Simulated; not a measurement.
**InP: energies, forces and stress near the listed structure**

Program: an electronic-structure code. Level of theory: DFT PBE, scalar-relativistic, plane waves, PAW. These are calculated values, not measurements.

## Step 1: The starting structure

Symmetry: F-43m, No. 216, cubic system. The conventional cell has a = 5.861 Å, b = 5.861 Å, c = 5.861 Å, α = 90.00°, β = 90.00°, γ = 90.00°. In (site symmetry -43m) is surrounded by 4 P at 2.54 Å. P (site symmetry -43m) has 4 In at 2.54 Å as nearest neighbours.

Structure file:

```xyz
2
Lattice="0.0000 2.9305 2.9305 2.9305 0.0000 2.9305 2.9305 2.9305 0.0000" Properties=species:S:1:pos:R:3 pbc="T T T"
In    0.0000    0.0000    0.0000
P     4.3957    4.3957    4.3957
```

The structure comes from the Crystallography Open Database.

## Step 2: One atom moved

What differs from the listed cell: atom 2 (P) moved by 0.23 Å.

The input, input.yaml:

```yaml
crystal:
  lattice:
    - [0.0, 2.9305, 2.9305]
    - [2.9305, 0.0, 2.9305]
    - [2.9305, 2.9305, 0.0]
  atoms:
    - { symbol: In, position: [0.0, 0.0, 0.0] }
    - { symbol: P, position: [0.7116106466, 0.7883893534, 0.7883893534] }
basis:
  ecutwfc: 420
kpoints:
  mp_grid: { grid: [8, 8, 8] }
hamiltonian:
  xc: pbe
scf:
  occupations: { method: gaussian, width: 0.02 }
output:
  forces: true
  stress: true
  eigenvalues: true
```

Run with:

```console
dft run input.yaml --threads 1 --pin off --max-ram 1331MiB --backend cpu --events-out ev --progress --plain --runs-dir out
```

**Question.** How long does this run take on 1 thread of an Arm CPU, shared host, and how much memory does it need?

About 7.9 s, with a peak of 0.35 GiB.
